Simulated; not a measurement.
**HgI2: a point defect seen from the nuclei (O on an I site)**

Aim: the field gradients at and around a point defect: O on an I site in HgI2, cell charge -1. The cell is a supercell built from a computed entry of the Materials Project. Planned: a single point, then a relaxation, then a check of ecutrho_ratio with shift.

Program: an electronic-structure code. Level of theory: DFT, PBE, plane-wave PAW, default files, scalar-relativistic, as far as a step names no other. These are calculated values, not measurements.

### Step 1. The system as given

The structure is orthorhombic, space group Pmm2 (No. 25). The conventional cell has a = 8.991 Å, b = 8.991 Å, c = 12.706 Å, α = 90.00°, β = 90.00°, γ = 90.00°. Hg (site symmetry m) has 4 I at 2.83 to 2.85 Å as nearest neighbours. Around Hg (site symmetry m) lie 3 I at 2.83 to 2.85 Å and 1 O at 2.83 Å. O (site symmetry mm2) is surrounded by 2 Hg at 2.83 Å. I (site symmetry mm2) is surrounded by 2 Hg at 2.85 Å. I (site symmetry 1) has 2 Hg at 2.83 Å as nearest neighbours. Only part of the 14 independent sites is listed.

As a file:

```cif
data_structure
_symmetry_space_group_name_H-M 'Pmm2'
_symmetry_Int_Tables_number 25
_cell_length_a 8.9912
_cell_length_b 8.9912
_cell_length_c 12.7064
_cell_angle_alpha 90.000
_cell_angle_beta 90.000
_cell_angle_gamma 90.000
_cell_volume 1027.21
loop_
_atom_site_label
_atom_site_type_symbol
_atom_site_symmetry_multiplicity
_atom_site_Wyckoff_symbol
_atom_site_fract_x
_atom_site_fract_y
_atom_site_fract_z
_atom_site_occupancy
Hg1 Hg 2 f 0.25119 0.50000 0.87531 1
Hg2 Hg 2 h 0.50000 0.74881 0.12469 1
Hg3 Hg 2 e 0.75119 0.00000 0.62469 1
Hg4 Hg 2 g 0.00000 0.75119 0.37531 1
O1 O 1 a 0.00000 0.00000 0.76167 1
I1 I 1 c 0.50000 0.00000 0.26121 1
I2 I 4 i 0.23899 0.76101 0.00000 1
I3 I 4 i 0.73899 0.26101 0.50000 1
I4 I 1 a 0.00000 0.00000 0.23833 1
I5 I 1 c 0.50000 0.00000 0.76121 1
I6 I 1 d 0.50000 0.50000 0.26167 1
I7 I 1 d 0.50000 0.50000 0.73833 1
I8 I 1 b 0.00000 0.50000 0.23879 1
I9 I 1 b 0.00000 0.50000 0.73879 1
```

Atom 9 of the input is the impurity.

### Step 2. Single point at the given positions

The input, input.yaml:

```yaml
crystal:
  lattice:
    - [8.9912094, 0.0, 0.0]
    - [0.0, 8.9912094, 0.0]
    - [0.0, 0.0, 12.70644701]
  atoms:
    - { symbol: Hg, position: [0.25118827, 0.5, 0.87531158] }
    - { symbol: Hg, position: [0.5, 0.74881173, 0.12468842] }
    - { symbol: Hg, position: [0.75118827, 0.0, 0.62468842] }
    - { symbol: Hg, position: [0.5, 0.25118827, 0.12468842] }
    - { symbol: Hg, position: [0.74881173, 0.5, 0.87531158] }
    - { symbol: Hg, position: [0.0, 0.75118827, 0.37531158] }
    - { symbol: Hg, position: [0.0, 0.24881173, 0.37531158] }
    - { symbol: Hg, position: [0.24881173, 0.0, 0.62468842] }
    - { symbol: O, position: [0.0, 0.0, 0.7616747] }
    - { symbol: I, position: [0.5, 0.0, 0.26121045] }
    - { symbol: I, position: [0.23898606, 0.76101394, 0.0] }
    - { symbol: I, position: [0.73898606, 0.26101394, 0.5] }
    - { symbol: I, position: [0.0, 0.0, 0.2383253] }
    - { symbol: I, position: [0.26101394, 0.26101394, 0.5] }
    - { symbol: I, position: [0.26101394, 0.73898606, 0.5] }
    - { symbol: I, position: [0.5, 0.0, 0.76121045] }
    - { symbol: I, position: [0.5, 0.5, 0.2616747] }
    - { symbol: I, position: [0.73898606, 0.73898606, 0.5] }
    - { symbol: I, position: [0.5, 0.5, 0.7383253] }
    - { symbol: I, position: [0.0, 0.5, 0.23878955] }
    - { symbol: I, position: [0.23898606, 0.23898606, 0.0] }
    - { symbol: I, position: [0.76101394, 0.76101394, 0.0] }
    - { symbol: I, position: [0.76101394, 0.23898606, 0.0] }
    - { symbol: I, position: [0.0, 0.5, 0.73878955] }
total_charge: -1
kpoints:
  mp_grid: { grid: [2, 2, 2] }
scf:
  occupations: { method: fermi_dirac, width: 0.01 }
hamiltonian:
  xc: pbe
  pseudopotentials: { kind: paw }
output:
  forces: true
  stress: true
  populations: true
  efg:
    quadrupole_moments_barn: { Hg: 0.387, O: -0.02558, I: -0.68822 }
    contact_densities: true
```

Run with:

```console
dft run input.yaml --threads 4 --pin off --max-ram 8192MiB --backend cpu --events-out ev --progress --plain --runs-dir out
```

The log of the run:

```text
Warning: RAYON_NUM_THREADS=4 ignored (pool sized by the plan → 4); use --threads N
I, Hg: output.efg is read without spin–orbit coupling, which moves field gradients at and beside such atoms by some per cent and up to a factor of two; PAW files take it under magnetization.noncollinear and magnetization.spin_orbit
Engine: dft, x86_64-unknown-linux-gnu
Pseudopotentials: kind: paw
Pseudopotential: Hg, paw, valence charge 20, recommended cutoff 420 eV (normal), Hg.paw
Pseudopotential: O, paw, valence charge 6, recommended cutoff 420 eV (normal), O.paw
Pseudopotential: I, paw, valence charge 17, recommended cutoff 420 eV (normal), I.paw
Functional definition: PBE
  parameter kappa = 0.804
  parameter beta = 0.06672455060314922
  exchange = pbe_x(kappa = kappa, mu = beta*pi^2/3)
  correlation = pbe_c(beta = beta)
Crystal: 24 atoms, lattice volume = 1027.213 Å³
Basis set: ecut = 420 eV, 20039 PW (Γ), exchange–correlation on 128×128×180 points (8 copies of the dense FFT grid, shifted against one another)
Bands: 254, of which v1, the nominal top of the filled ones, is band 211 counted from 1 (210 counted from 0)
Symmetry: 4 space group operations
Space group: Pmm2 (ITA 25), of the structure as read, at distance tolerance 1.0e-4 Å
k-points: 8
Non-local potential: Hg, projectors of the file, l = 0: 3, l = 1: 2, l = 2: 2, l = 3: 1
Non-local potential: O, projectors of the file, l = 0: 2, l = 1: 2, l = 2: 1
Non-local potential: I, projectors of the file, l = 0: 2, l = 1: 2, l = 2: 2, l = 3: 2
PAW form: soft (Blöchl's): semilocal exchange-correlation on the pseudo side does not see the compensation charge
PAW one-centre angular grid: Hg, 590 points (default); XC on 64 Gauss nodes
PAW one-centre angular grid: O, 110 points (default); XC on 64 Gauss nodes
PAW one-centre angular grid: I, 590 points (default); XC on 64 Gauss nodes
Initial density: superposition of atomic densities (neutral atoms scaled as one to the charged cell's electrons: chi_scale 0, normalization atom), corrected by the library's trained network
Initial wavefunctions: pseudopotential atomic-orbital guess
Functional: x = pbe(κ = 0.804, μ = 0.2195149727645171), c = pbe(β = 0.06672455060314922)
SCF iter   1: F=—  HF=-223765.986936 eV  |F-HF|=—  |Δ(HF+E_count)|=         —  Δρ=1.59e-2  dr2=5.14e0  ethr=1.77e-3  ⟨swp⟩=7.5  Hψ=8629  notcnv=0  defer=111
preconditioner: auto → Resta (q_TF=auto, 2.352 Å⁻¹)  ε∞=3.6  [insulator: Δε(μ)=0.996 eV  Ē_g=10.330 eV  σ=0.010 eV  W_gap=1.00  n_scr=228 (ndim 8)  ℏωp=16.7 eV  f_vac=0.233  D(μ)=0.00/eV (n_scr^D=0)  ε∞_Penn≈3.6]
SCF iter   2: F=—  HF=-223769.039393 eV  |F-HF|=—  |Δ(HF+E_count)|=    3.05e0  Δρ=7.15e-2  dr2=1.04e2  ethr=1.22e-3  ⟨swp⟩=3.5  Hψ=3188  notcnv=0  defer=280  recentre
preconditioner: auto → LDOS  [insulator: Δε(μ)=0.026 eV  Ē_g=10.452 eV  σ=0.010 eV  W_gap=0.58  n_scr=228 (ndim 8)  ℏωp=16.7 eV  f_vac=0.233  D(μ)=8.55/eV (n_scr^D=36)  ε∞_Penn≈3.6  β→1.0]
SCF iter   3: F=—  HF=-223765.738058 eV  |F-HF|=—  |Δ(HF+E_count)|=    3.30e0  Δρ=1.33e-2  dr2=3.81e0  ethr=1.22e-3  ⟨swp⟩=3.0  Hψ=3276  notcnv=0  defer=191
SCF iter   4: F=—  HF=-223765.358124 eV  |F-HF|=—  |Δ(HF+E_count)|=   3.80e-1  Δρ=8.58e-3  dr2=1.60e0  ethr=9.02e-4  ⟨swp⟩=1.9  Hψ=2369  notcnv=0  defer=272
SCF iter   5: F=—  HF=-223765.202970 eV  |F-HF|=—  |Δ(HF+E_count)|=   1.55e-1  Δρ=5.26e-3  dr2=5.21e-1  ethr=3.79e-4  ⟨swp⟩=2.4  Hψ=3247  notcnv=0  defer=280
SCF iter   6: F=—  HF=-223765.196983 eV  |F-HF|=—  |Δ(HF+E_count)|=   5.99e-3  Δρ=5.16e-3  dr2=4.99e-1  ethr=1.24e-4  ⟨swp⟩=2.0  Hψ=2367  notcnv=0  defer=280
SCF iter   7: F=—  HF=-223765.165742 eV  |F-HF|=—  |Δ(HF+E_count)|=   3.12e-2  Δρ=2.18e-3  dr2=7.55e-2  ethr=1.18e-4  ⟨swp⟩=2.0  Hψ=1835  notcnv=0  defer=280
SCF iter   8: F=—  HF=-223765.158286 eV  |F-HF|=—  |Δ(HF+E_count)|=   7.46e-3  Δρ=8.37e-4  dr2=1.00e-2  ethr=1.79e-5  ⟨swp⟩=2.0  Hψ=3238  notcnv=0  defer=280
SCF iter   9: F=—  HF=-223765.158242 eV  |F-HF|=—  |Δ(HF+E_count)|=   4.43e-5  Δρ=1.25e-3  dr2=2.03e-2  ethr=2.38e-6  ⟨swp⟩=2.0  Hψ=2641  notcnv=0  defer=280
SCF iter  10: F=—  HF=-223765.158054 eV  |F-HF|=—  |Δ(HF+E_count)|=   1.88e-4  Δρ=5.83e-4  dr2=4.71e-3  ethr=2.38e-6  ⟨swp⟩=2.0  Hψ=2585  notcnv=0  defer=280
SCF iter  11: F=—  HF=-223765.157938 eV  |F-HF|=—  |Δ(HF+E_count)|=   1.15e-4  Δρ=4.85e-4  dr2=3.22e-3  ethr=1.12e-6  ⟨swp⟩=1.0  Hψ=1752  notcnv=0  defer=280
SCF iter  12: F=—  HF=-223765.157825 eV  |F-HF|=—  |Δ(HF+E_count)|=   1.14e-4  Δρ=3.08e-4  dr2=1.33e-3  ethr=7.63e-7  ⟨swp⟩=1.0  Hψ=1752  notcnv=0  defer=280
SCF iter  13: F=—  HF=-223765.157768 eV  |F-HF|=—  |Δ(HF+E_count)|=   5.68e-5  Δρ=8.28e-6  dr2=9.06e-7  ethr=3.16e-7  ⟨swp⟩=2.0  Hψ=1760  notcnv=0  defer=280
SCF iter  14: F=—  HF=-223765.158268 eV  |F-HF|=—  |Δ(HF+E_count)|=   5.00e-4  Δρ=8.53e-6  dr2=1.10e-6  ethr=2.15e-10  ⟨swp⟩=3.0  Hψ=2610  notcnv=0  defer=280
SCF iter  15: F=—  HF=-223765.158268 eV  |F-HF|=—  |Δ(HF+E_count)|=   2.42e-7  Δρ=1.60e-5  dr2=3.62e-6  ethr=2.15e-10  ⟨swp⟩=2.0  Hψ=2585  notcnv=0  defer=280  recentre
SCF iter  16: F=—  HF=-223765.158268 eV  |F-HF|=—  |Δ(HF+E_count)|=   1.04e-7  Δρ=5.92e-6  dr2=5.45e-7  ethr=2.15e-10  ⟨swp⟩=2.0  Hψ=2585  notcnv=0  defer=280
SCF iter  17: F=-223765.158268 eV  HF=-223765.158268 eV  |F-HF|=9.31e-9  |Δ(HF+E_count)|=   6.78e-9  Δρ=9.82e-7  dr2=1.27e-8  ethr=2.37e-11  ⟨swp⟩=13.1  Hψ=9928  notcnv=0
SCF 1 converged in 17 iterations: F = -223765.158268 eV  dr2 = 1.27e-8
SCF converged after 17 iterations
Free energy (F): -223765.158268 eV
Harris-Foulkes:  -223765.158268 eV  (|F-HF|=9.31e-9)
Internal energy: -223765.152208 eV  (E = F + TS)
E sigma→0 (E₀):  -223765.155238 eV
Entropy (-TS):   -0.006060 eV (-0.253 meV/atom)
Fermi energy:    5.587715 eV
--- Per-component energies (eV) ---
  E_band       = -10615.860437
  E_kinetic    = 7821.672395
  E_local      = -65591.983506  (includes V_loc(G=0)·N_el)
  E_nonlocal   = -728.323266
  E_hartree    = 30895.831907
  E_xc         = -3749.658755
  E_vxc        = -4108.758989  (∫ρ·V_xc dr)
  E_paw        = -151951.320524  (= ΣΔE_a)
  E_vpaw       = -9800.139065  (= ΣTr[D̂ρ^β])
  E_aug_tail   = 0.009493  (compensation charges beyond the density's cutoff)
  E_ewald      = -40461.379953
  E_smearing   = -0.006060  (= −TS)
  E_closure    = -0.000000  (closes the sum)
  E_deformation_potential = -10.223039  (in the stress; not in F)
  Σ components = -223765.158268   (vs F -223765.158268, Δ=0.00e0)
--- Forces (eV/Å), atoms counted from 1 ---
  atom   1  Hg    -0.06974829     0.00000000    -0.03342256
  atom   2  Hg    -0.00000000    -0.00842238    -0.07443633
  atom   3  Hg     1.35514399     0.00000000     1.17797714
  atom   4  Hg    -0.00000000     0.00842238    -0.07443633
  atom   5  Hg     0.06974829     0.00000000    -0.03342256
  atom   6  Hg     0.00000000    -0.02442544     0.12968255
  atom   7  Hg     0.00000000     0.02442544     0.12968255
  atom   8  Hg    -1.35514399     0.00000000     1.17797714
  atom   9  O     -0.00000000     0.00000000    -1.76000483
  atom  10  I      0.00000000     0.00000000     0.13223386
  atom  11  I     -0.07884138     0.11670300    -0.02081631
  atom  12  I     -0.03356390     0.21980670    -0.12370481
  atom  13  I     -0.00000000     0.00000000    -0.18174198
  atom  14  I      0.03356390     0.21980670    -0.12370481
  atom  15  I      0.03356390    -0.21980670    -0.12370481
  atom  16  I      0.00000000     0.00000000     0.13016683
  atom  17  I      0.00000000     0.00000000     0.17712205
  atom  18  I     -0.03356390    -0.21980670    -0.12370481
  atom  19  I     -0.00000000     0.00000000    -0.13714801
  atom  20  I     -0.00000000     0.00000000    -0.14806090
  atom  21  I     -0.07884138    -0.11670300    -0.02081631
  atom  22  I      0.07884138     0.11670300    -0.02081631
  atom  23  I      0.07884138    -0.11670300    -0.02081631
  atom  24  I     -0.00000000     0.00000000    -0.03410200
  max |Σ_I F_I| component: 1.79e-5 eV/Å
--- Stress (GPa, compression-positive) ---
        0.013565       0.000000       0.000000
        0.000000       1.255898       0.000000
        0.000000       0.000000       0.445121
  P = ⅓ Tr σ = 0.5715 GPa (5.715 kbar)
--- PAW observables at the nuclei: V_zz in 10²¹ V/m², potentials from the cell's mean, atoms counted from 1 ---
  atom   1  Hg V_zz =    +1.926739   η = 0.7195   by run symmetry: allowed   C_q = +18.0297 MHz
            electrostatic potential = -16784.534092 V   contact ρ = 14129171.599290 e/Å³
  atom   2  Hg V_zz =    +3.119462   η = 0.7326   by run symmetry: allowed   C_q = +29.1907 MHz
            electrostatic potential = -16784.498677 V   contact ρ = 14129175.596864 e/Å³
  atom   3  Hg V_zz =    +8.175493   η = 0.1597   by run symmetry: allowed   C_q = +76.5031 MHz
            electrostatic potential = -16785.176711 V   contact ρ = 14129213.293904 e/Å³
  atom   4  Hg V_zz =    +3.119462   η = 0.7326   by run symmetry: allowed   C_q = +29.1907 MHz
            electrostatic potential = -16784.498677 V   contact ρ = 14129175.596864 e/Å³
  atom   5  Hg V_zz =    +1.926739   η = 0.7195   by run symmetry: allowed   C_q = +18.0297 MHz
            electrostatic potential = -16784.534092 V   contact ρ = 14129171.599290 e/Å³
  atom   6  Hg V_zz =    +3.103986   η = 0.8728   by run symmetry: allowed   C_q = +29.0459 MHz
            electrostatic potential = -16784.530780 V   contact ρ = 14129169.992224 e/Å³
  atom   7  Hg V_zz =    +3.103986   η = 0.8728   by run symmetry: allowed   C_q = +29.0459 MHz
            electrostatic potential = -16784.530780 V   contact ρ = 14129169.992224 e/Å³
  atom   8  Hg V_zz =    +8.175493   η = 0.1597   by run symmetry: allowed   C_q = +76.5031 MHz
            electrostatic potential = -16785.176711 V   contact ρ = 14129213.293904 e/Å³
  atom   9  O  V_zz =    -9.283025   η = 0.0512   by run symmetry: allowed   C_q = +5.7418 MHz
            electrostatic potential = -622.411287 V   contact ρ = 2163.913737 e/Å³
  atom  10  I  V_zz =   -51.853143   η = 0.5347   by run symmetry: allowed   C_q = +862.8926 MHz
            electrostatic potential = -8885.927534 V   contact ρ = 1603939.842126 e/Å³
  atom  11  I  V_zz =   -53.089501   η = 0.5015   by run symmetry: allowed   C_q = +883.4669 MHz
            electrostatic potential = -8885.877933 V   contact ρ = 1603941.232723 e/Å³
  atom  12  I  V_zz =   -49.106594   η = 0.5643   by run symmetry: allowed   C_q = +817.1870 MHz
            electrostatic potential = -8885.990882 V   contact ρ = 1603939.856130 e/Å³
  atom  13  I  V_zz =   -51.967013   η = 0.4723   by run symmetry: allowed   C_q = +864.7875 MHz
            electrostatic potential = -8885.838882 V   contact ρ = 1603939.791872 e/Å³
  atom  14  I  V_zz =   -49.106594   η = 0.5643   by run symmetry: allowed   C_q = +817.1870 MHz
            electrostatic potential = -8885.990882 V   contact ρ = 1603939.856130 e/Å³
  atom  15  I  V_zz =   -49.106594   η = 0.5643   by run symmetry: allowed   C_q = +817.1870 MHz
            electrostatic potential = -8885.990882 V   contact ρ = 1603939.856130 e/Å³
  atom  16  I  V_zz =   -50.506710   η = 0.6030   by run symmetry: allowed   C_q = +840.4865 MHz
            electrostatic potential = -8886.254715 V   contact ρ = 1603940.393229 e/Å³
  atom  17  I  V_zz =   -52.741735   η = 0.4671   by run symmetry: allowed   C_q = +877.6797 MHz
            electrostatic potential = -8885.850723 V   contact ρ = 1603940.429983 e/Å³
  atom  18  I  V_zz =   -49.106594   η = 0.5643   by run symmetry: allowed   C_q = +817.1870 MHz
            electrostatic potential = -8885.990882 V   contact ρ = 1603939.856130 e/Å³
  atom  19  I  V_zz =   -53.652821   η = 0.4349   by run symmetry: allowed   C_q = +892.8412 MHz
            electrostatic potential = -8885.874285 V   contact ρ = 1603940.326250 e/Å³
  atom  20  I  V_zz =   -51.612211   η = 0.5511   by run symmetry: allowed   C_q = +858.8832 MHz
            electrostatic potential = -8885.957647 V   contact ρ = 1603939.213757 e/Å³
  atom  21  I  V_zz =   -53.089501   η = 0.5015   by run symmetry: allowed   C_q = +883.4669 MHz
            electrostatic potential = -8885.877933 V   contact ρ = 1603941.232723 e/Å³
  atom  22  I  V_zz =   -53.089501   η = 0.5015   by run symmetry: allowed   C_q = +883.4669 MHz
            electrostatic potential = -8885.877933 V   contact ρ = 1603941.232723 e/Å³
  atom  23  I  V_zz =   -53.089501   η = 0.5015   by run symmetry: allowed   C_q = +883.4669 MHz
            electrostatic potential = -8885.877933 V   contact ρ = 1603941.232723 e/Å³
  atom  24  I  V_zz =   -56.666853   η = 0.4976   by run symmetry: allowed   C_q = +942.9979 MHz
            electrostatic potential = -8886.049440 V   contact ρ = 1603940.889083 e/Å³
--- Band table (eV; the first three rows and the last of 8) ---
[... 4 lines left out ...]
--- Löwdin populations: 24 sites ---
  site symbol       q [e]
     0     Hg     19.0194
     1     Hg     19.0257
     2     Hg     19.0899
     3     Hg     19.0257
     4     Hg     19.0194
     5     Hg     19.0194
     6     Hg     19.0194
     7     Hg     19.0899
     8      O      6.7805
     9      I     17.4147
    10      I     17.3764
    11      I     17.4058
    12      I     17.4030
    13      I     17.4058
    14      I     17.4058
    15      I     17.4136
    16      I     17.3990
    17      I     17.4058
    18      I     17.3936
    19      I     17.4187
    20      I     17.3764
    21      I     17.3764
    22      I     17.3764
    23      I     17.3840
  spilling = 0.004633 (of n_electrons = 422.000000)
```

Wall time 57 s (4 threads of an x86-64 CPU, shared host); peak memory 4.9 GiB.

State: no gap over 0.1 eV on the mesh, largest force 1.796 eV/Å, pressure 0.6 GPa.

Like atoms gathered into sites: 12 of 14, those nearest the defect, the farthest of each element and the two largest gradients.

```tsv
site	atoms	distance from the defect (Å)	V_zz (10²¹ V/m²)	η	C_Q (MHz)
O	9	0.00	-9.28	0.05	5.74 (¹⁷O)
Hg3	3, 8	2.83	8.18	0.16	76.5 (²⁰¹Hg)
I11	11, 21, 22, 23	4.29	-53.1	0.50	883 (¹²⁷I)
I16	16	4.50	-50.5	0.60	840 (¹²⁷I)
I24	24	4.50	-56.7	0.50	943 (¹²⁷I)
I12	12, 14, 15, 18	4.70	-49.1	0.56	817 (¹²⁷I)
Hg1	1, 5	5.23	1.93	0.72	18.0 (²⁰¹Hg)
Hg6	6, 7	5.39	3.10	0.87	29.0 (²⁰¹Hg)
I13	13	6.06	-52.0	0.47	865 (¹²⁷I)
I19	19	6.36	-53.7	0.43	893 (¹²⁷I)
Hg2	2, 4	6.83	3.12	0.73	29.2 (²⁰¹Hg)
I17	17	8.99	-52.7	0.47	878 (¹²⁷I)
```

V_zz is the principal component of the electric field gradient with the largest magnitude, η = (V_xx − V_yy)/V_zz and C_Q = eQV_zz/h. Quadrupole moments are those of Pyykkö's year-2017 table.

Direction of the V_zz axis (Cartesian unit vector):

```tsv
site	atom	x	y	z
Hg1	1	0.90	0.00	0.43
Hg2	2	0.00	0.89	0.45
Hg3	3	0.84	0.00	0.54
Hg6	6	0.00	0.91	0.42
O	9	0.00	1.00	0.00
I10	10	1.00	0.00	0.00
I11	11	-0.49	-0.51	0.71
I12	12	0.50	0.51	0.70
I13	13	1.00	0.00	0.00
I16	16	0.00	1.00	0.00
```

[end of part 1 of 3]
